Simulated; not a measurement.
# TiO (001): surface energy and levels

Aim: for TiO, cut the (001) surface, relax it and get its surface energy and levels.

Method: DFT PBE, scalar-relativistic, plane waves, PAW.

## Step 1: The system as given

The structure is monoclinic, space group C2/m (No. 12). Conventional cell: a = 9.327 Å, b = 4.166 Å, c = 5.844 Å, α = 90.00°, β = 107.34°, γ = 90.00°. Ti (site symmetry 2/m) has 4 O at 2.06 to 2.12 Å as nearest neighbours. Ti (site symmetry m) is surrounded by 5 O at 2.06 to 2.13 Å. Ti (site symmetry m) is surrounded by 5 O at 1.99 to 2.15 Å. O (site symmetry m) is surrounded by 5 Ti at 2.06 to 2.15 Å. O (site symmetry m) is surrounded by 5 Ti at 2.09 to 2.13 Å. O (site symmetry 2/m) has 4 Ti at 1.99 to 2.06 Å as nearest neighbours.

Structure file:

```xyz
10
Lattice="4.6634 -2.0829 0.0082 4.6634 2.0829 0.0082 -1.7512 0.0000 5.5751" Properties=species:S:1:pos:R:3 pbc="T T T"
Ti   -0.8756    0.0000    2.7876
Ti    2.8476    0.0000    0.9718
Ti    4.7281    0.0000    4.6198
Ti    2.0921    0.0000    3.7678
Ti    5.4836    0.0000    1.8238
O     0.9962    0.0000    1.9215
O     6.5795    0.0000    3.6701
O     0.1542    0.0000    4.6385
O     7.4215    0.0000    0.9531
O     4.6634    0.0000    0.0082
```

This cell was relaxed beforehand with the same method: volume 10.84 Å³/atom, gap on the mesh none (metal).

## Step 2: The bulk in the cell of the plane

Input file input.yaml:

```yaml
crystal:
  lattice:
    - [4.1658779093, 0.0, 0.0]
    - [-2.0829389547, 4.6634561236, 0.0]
    - [0.0, 1.7413636789, 5.5781885099]
  atoms:
    - { symbol: Ti, position: [0.0, 0.0, 0.5] }
    - { symbol: Ti, position: [0.6621523206, 0.3243046412, 0.1733099074] }
    - { symbol: Ti, position: [0.3378476794, 0.6756953588, 0.8266900926] }
    - { symbol: Ti, position: [0.6489976011, 0.2979952022, 0.6747921879] }
    - { symbol: Ti, position: [0.3510023989, 0.7020047978, 0.3252078121] }
    - { symbol: O, position: [0.8285769099, 0.6571538198, 0.3441454377] }
    - { symbol: O, position: [0.1714230901, 0.3428461802, 0.6558545623] }
    - { symbol: O, position: [0.8273475836, 0.6546951672, 0.8314850198] }
    - { symbol: O, position: [0.1726524164, 0.3453048328, 0.1685149802] }
    - { symbol: O, position: [0.5, 0.0, 0.0] }
basis:
  ecutwfc: 420
kpoints:
  mp_grid: { grid: [9, 8, 6] }
hamiltonian:
  xc: pbe
scf:
  occupations: { method: gaussian, width: 0.1 }
output:
  forces: true
  stress: true
  eigenvalues: true
```

Command:

```sh
$ dft run input.yaml --threads 1 --pin off --max-ram 2560MiB --backend cpu --events-out ev --progress --plain --runs-dir out
```

The program printed, cut to the lines that bear on the results:

```text
[...]
SCF converged after 8 iterations
Free energy (F): -15348.332708 eV
[...]
E sigma→0 (E₀):  -15348.324164 eV
Entropy (-TS):   -0.017090 eV (-1.709 meV/atom)
Fermi energy:    14.605869 eV
[...]
--- Forces (eV/Å), atoms counted from 1 ---
  atom   1  Ti     0.00000000     0.00000000     0.00000000
  atom   2  Ti     0.00012680     0.00251669    -0.00680634
  atom   3  Ti    -0.00012680    -0.00251669     0.00680634
  atom   4  Ti     0.00025238     0.00007741     0.00942506
  atom   5  Ti    -0.00025238    -0.00007741    -0.00942506
  atom   6  O      0.00010903    -0.00178616     0.00234849
  atom   7  O     -0.00010903     0.00178616    -0.00234849
  atom   8  O     -0.00028452     0.00182128    -0.00021651
[...]
--- Stress (GPa, compression-positive) ---
        0.023531      -0.001020       0.001476
       -0.001021       0.011800       0.012896
        0.001476       0.012895       0.014055
  P = ⅓ Tr σ = 0.0165 GPa (0.165 kbar)
--- Band table (eV; the first three rows and the last of 218) ---
[...]
```

It took 78 s on 1 thread of Intel Xeon Platinum 8259CL at 2.50GHz (Skylake/Cascade Lake), shared host; peak memory 1.1 GiB.

The bulk reference has the slab's in-plane cell, mesh and smearing. Its energy with the smearing taken to zero: -1534.8324 eV/atom.

## Step 3: The (001) slab

Miller indices refer to the conventional cell of the relaxed bulk, C2/m (No. 12): a = 9.327 Å, b = 4.166 Å, c = 5.844 Å, α = 90.00°, β = 107.34°, γ = 90.00°.

The slab is a (001) slab, 5.6 Å thick as cut, with 15 Å of vacuum; its outer planes are O (top) and O (bottom).

The slab as cut. Layers, bottom to top:

```tsv
plane	atoms per cell	height over the lowest (Å)
1	O	0.00
2	TiO	0.95
3	TiO	1.87
4	Ti	2.79
5	TiO	3.71
6	TiO	4.62
7	O	5.58
```

## Step 4: The slab as cut, atoms at the bulk's places

The cell repeats along c, and a dipole correction in the vacuum removes the field between the copies.

Input file input.yaml:

```yaml
crystal:
  lattice:
    - [4.1658779093, 0.0, 0.0]
    - [-2.0829389547, 4.6634561236, 0.0]
    - [0.0, 0.0, 20.5781885099]
  atoms:
    - { symbol: O, position: [0.6867031267, 0.3734062534, 0.3644635676] }
    - { symbol: O, position: [0.3908178168, 0.7816356336, 0.4101434061] }
    - { symbol: Ti, position: [0.8812129489, 0.7624258978, 0.4114431807] }
    - { symbol: Ti, position: [0.5984228409, 0.1968456818, 0.4526185809] }
    - { symbol: O, position: [0.0795330658, 0.1590661317, 0.4577520573] }
    - { symbol: Ti, position: [0.28005469, 0.5601093801, 0.5] }
    - { symbol: O, position: [0.4805763142, 0.9611526285, 0.5422479427] }
    - { symbol: Ti, position: [0.9616865392, 0.9233730783, 0.5473814191] }
    - { symbol: Ti, position: [0.6788964312, 0.3577928623, 0.5885568193] }
    - { symbol: O, position: [0.1692915633, 0.3385831266, 0.5898565939] }
    - { symbol: O, position: [0.8734062534, 0.7468125068, 0.6355364324] }
basis:
  ecutwfc: 420
kpoints:
  mp_grid: { grid: [9, 8, 1] }
hamiltonian:
  xc: pbe
scf:
  occupations: { method: gaussian, width: 0.1 }
output:
  forces: true
  stress: true
  eigenvalues: true
  write_density: true
  write_potential: true
  elf: true
  volumetric_format: npy
efield:
  axis: 3
  dipole_correction: true
  ramp_width: 0.04
```

Command:

```sh
$ dft run input.yaml --threads 1 --pin off --max-ram 2560MiB --backend cpu --events-out ev --progress --plain --runs-dir out
```

The program printed, cut to the lines that bear on the results:

```text
Warning: crystal.symmetry: narrowed to the stabiliser of the k-point mesh — unitary ops 2 → 1; excluded 1 operation that carries a point of the 9×8×1 mesh (shift [0, 0, 0]) off the mesh (the run samples exactly the mesh kpoints.mp_grid names, as under crystal.symmetry.detect: false, and [...]
Warning: RAYON_NUM_THREADS=1 ignored (pool sized by the plan → 1); use --threads N
[...]
Pseudopotentials: kind: paw
Pseudopotential: O, paw, valence charge 6, recommended cutoff 420 eV (normal), O.paw
Pseudopotential: Ti, paw, valence charge 12, recommended cutoff 420 eV (normal), Ti.paw
Functional definition: PBE
[...]
Crystal: 11 atoms, lattice volume = 399.780 Å³
Basis set: ecut = 420 eV, 7761 PW (Γ), exchange–correlation on 60×72×288 points (8 copies of the dense FFT grid, shifted against one another)
Bands: 59, of which v1, the nominal top of the filled ones, is band 48 counted from 1 (47 counted from 0)
Symmetry: 1 space group operations
k-points: 37 of 72 (time reversal used)
[...]
WARN: The output density's exchange-correlation potential varies sharply where the density is thin. Do not read a vacuum level from v_tot or v_xc, or from such a field of the output density. On a cell that repeats whose density bears no net charge and no dipole along the vacuum's axis use [...]
SCF converged after 10 iterations
Free energy (F): -15913.413245 eV
[...]
E sigma→0 (E₀):  -15913.394816 eV
Entropy (-TS):   -0.036859 eV (-3.351 meV/atom)
Fermi energy:    -0.262240 eV
Dipole field:    D = 0.000002 V/Å  (p = 0.000004 e·Å, saw-weighted, corrected)
Work function:   Φ+ = 5.8504 eV   Φ− = 5.8505 eV
Levels:          The Fermi level and band energies are counted from a zero that moves with the ramp; work functions are not
[...]
--- Forces (eV/Å), atoms counted from 1 ---
  atom   1  O     -0.00017628     1.42712677     3.98399720
  atom   2  O     -0.00002804     0.51533307     1.04413734
  atom   3  Ti    -0.00006994    -1.86976534    -2.27124218
  atom   4  Ti     0.00042839     0.22070647    -3.46845979
  atom   5  O     -0.00002119    -0.36626500     0.18851710
  atom   6  Ti     0.00000057    -0.00000239    -0.00000319
  atom   7  O      0.00002108     0.36626489    -0.18851703
  atom   8  Ti    -0.00042890    -0.22070198     3.46846086
[...]
--- Stress (GPa, compression-positive) ---
       -2.723129       0.000119       0.000215
        0.000119      -3.032340      -1.140271
        0.000215      -1.140272      -4.557341
  P = ⅓ Tr σ = -3.4376 GPa (-34.376 kbar)
--- Band table (eV; the first three rows and the last of 37) ---
[...]
```

Run time: 1.9 min. Hardware: 1 thread of Intel Xeon Platinum 8259CL at 2.50GHz (Skylake/Cascade Lake), shared host; peak memory 0.94 GiB.

From the log: work function 5.85 eV.

Axes a, b and c in the maps are those of this run's conventional cell (a, b, c = 9.327, 4.166, 20.578 Å).

Density in a lattice plane of the grid's cell (edges 9.33 and 20.58 Å, at 0.000 of the third edge), which holds O and Ti.

Ten even steps from '0' (0.00 e/Å³) to '9' (9.94 e/Å³):
```
0000000000
0000000000
0000000000
0000000000
0000000000
0000000000
0000000014
0140001801
7000060103
0019000000
0600009001
0000600118
0000000500
0000000000
0000000000
0000000000
0000000000
0000000000
0000000000
0000000000
```
Columns run along the first of these edges and rows up along the second, over one cell in 10 and 20 even steps from the bottom left corner. Atoms in the plane (fractional): O at (0.69, 0.36), O at (0.39, 0.41), Ti at (0.88, 0.41), Ti at (0.60, 0.45), O at (0.08, 0.46), Ti at (0.28, 0.50), O at (0.48, 0.54), Ti at (0.96, 0.55), Ti at (0.68, 0.59), O at (0.17, 0.59), O at (0.87, 0.64).

ELF in the same plane.

Values, 12 rows by 6 columns:
```
0.00 0.00 0.00 0.00 0.00 0.00
0.00 0.00 0.00 0.00 0.00 0.00
0.00 0.00 0.00 0.00 0.00 0.01
0.27 0.15 0.00 0.00 0.01 0.82
0.33 0.33 0.03 0.74 0.08 0.39
0.10 0.06 0.63 0.58 0.16 0.44
0.14 0.29 0.82 0.28 0.22 0.59
0.00 0.00 0.06 0.01 0.84 0.18
0.00 0.00 0.00 0.00 0.02 0.00
0.00 0.00 0.00 0.00 0.00 0.00
0.00 0.00 0.00 0.00 0.00 0.00
0.00 0.00 0.00 0.00 0.00 0.00
```
Columns run along the first of these edges and rows up along the second, over one cell in 6 and 12 even steps from the bottom left corner. Atoms in the plane (fractional): O at (0.69, 0.36), O at (0.39, 0.41), Ti at (0.88, 0.41), Ti at (0.60, 0.45), O at (0.08, 0.46), Ti at (0.28, 0.50), O at (0.48, 0.54), Ti at (0.96, 0.55), Ti at (0.68, 0.59), O at (0.17, 0.59), O at (0.87, 0.64).

Both are smooth fields of the valence electrons: close to the nuclei they are not physical.

Outside the cores ELF peaks at 0.85 beside O, off the lines to its neighbours, 0.6 Å from O; 0.85 in the shell around O, 0.6 Å from O; 0.59 between the atoms, 1.6 Å from Ti.

## Step 5: A run with other settings

input.yaml, as its differences from that of step 4:

```diff
@@ -20,3 +20,3 @@
 kpoints:
-  mp_grid: { grid: [9, 8, 1] }
+  mp_grid: { grid: [9, 8, 1], kspacing: 0.3 }
 hamiltonian:
@@ -25,10 +25,7 @@
   occupations: { method: gaussian, width: 0.1 }
+  max_iter: 60
 output:
   forces: true
+  eigenvalues: true
   stress: true
-  eigenvalues: true
-  write_density: true
-  write_potential: true
-  elf: true
-  volumetric_format: npy
 efield:
```

Command:

```sh
$ dft run input.yaml --threads 1 --pin off --max-ram 2560MiB --backend cpu --events-out ev --progress --plain --runs-dir out
```

The program printed:

```text
Error: invalid value for `kpoints.mp_grid.kspacing`: mutually exclusive with `grid` — set one or the other
```

Wall time 0.11 s (1 thread of Intel Xeon Platinum 8259CL at 2.50GHz (Skylake/Cascade Lake), shared host); peak memory 0.099 GiB.

## Step 6: Diagnosis

The run ended at the input check. Its message: «invalid value for `kpoints.mp_grid.kspacing`: mutually exclusive with `grid` — set one or the other»

In the input, kpoints.mp_grid.kspacing is 0.3. No mesh follows from the k-point block as it stands.

Fix: delete kpoints.mp_grid.kspacing.

(Continued in part 2 of 2.)
